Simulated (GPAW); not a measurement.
Co3Ir:

```
CELL_PARAMETERS angstrom
3.58256 0.00000 0.00000
0.00000 3.58256 0.00000
0.00000 0.00000 3.58256
ATOMIC_POSITIONS crystal
Ir 0.00000 0.00000 0.00000
Co 0.50000 0.50000 0.00000
Co 0.50000 0.00000 0.50000
Co 0.00000 0.50000 0.50000
```

The cell comes from a database or a generator and needn't be the stable form of this composition.

* Program: GPAW 26.7.0
* Task: relaxation of cell and atoms
* Functional: PBEsol
* Dispersion: D3(BJ)+ATM
* Potentials or basis: PAW data sets generated in the run's folder for this functional
* Cutoff: 600 eV
* Basis: pw
* k mesh: 6 × 6 × 6
* Occupations: fermi-dirac, width 0.05 eV
* Spin: collinear spin, ferromagnetic start
* Starting moments: [0.6, 2.0, 2.0, 2.0] μB

At the start: pressure -10.9 GPa; volume 11.50 Å³/atom.

**Question.** How do energy, volume and symmetry change on relaxing?

**Answer.** Over 4 steps the energy falls by 15.5 meV/atom and the volume is 11.02 Å³/atom (-4.2 %); space group Pm-3m (No. 221, to 0.05 Å); moment 3.41 μB per cell.

Step by step:
```tsv
step	energy change (eV)	largest force (eV/Å)	pressure (GPa)	volume (Å³)
1	0.0000	0.0000	-10.95	45.98
2	-0.0229	0.0000	-9.16	45.60
3	-0.0581	0.0000	1.88	43.77
4	-0.0618	0.0000	-0.15	44.06
```

Final structure:
```
Ir Co
1.0
     3.53205    0.00000    0.00000
     0.00000    3.53205    0.00000
     0.00000    0.00000    3.53205
Ir Co
1 3
Direct
  0.00000 0.00000 0.00000
  0.50000 0.50000 0.00000
  0.50000 0.00000 0.50000
  0.00000 0.50000 0.50000
```

Caveat: each step starts from the last one's moments, so a moment once lost doesn't come back; the real-space grid changes only in steps as the cell moves; pairwise dispersion overbinds metals, which lowers pressure and volume.

Timing: the GPAW run behind this (4 atoms in its input) took 1.8 min of wall time on one thread of AMD EPYC 9R45 (Zen 5). The host was shared, so the time is rough.
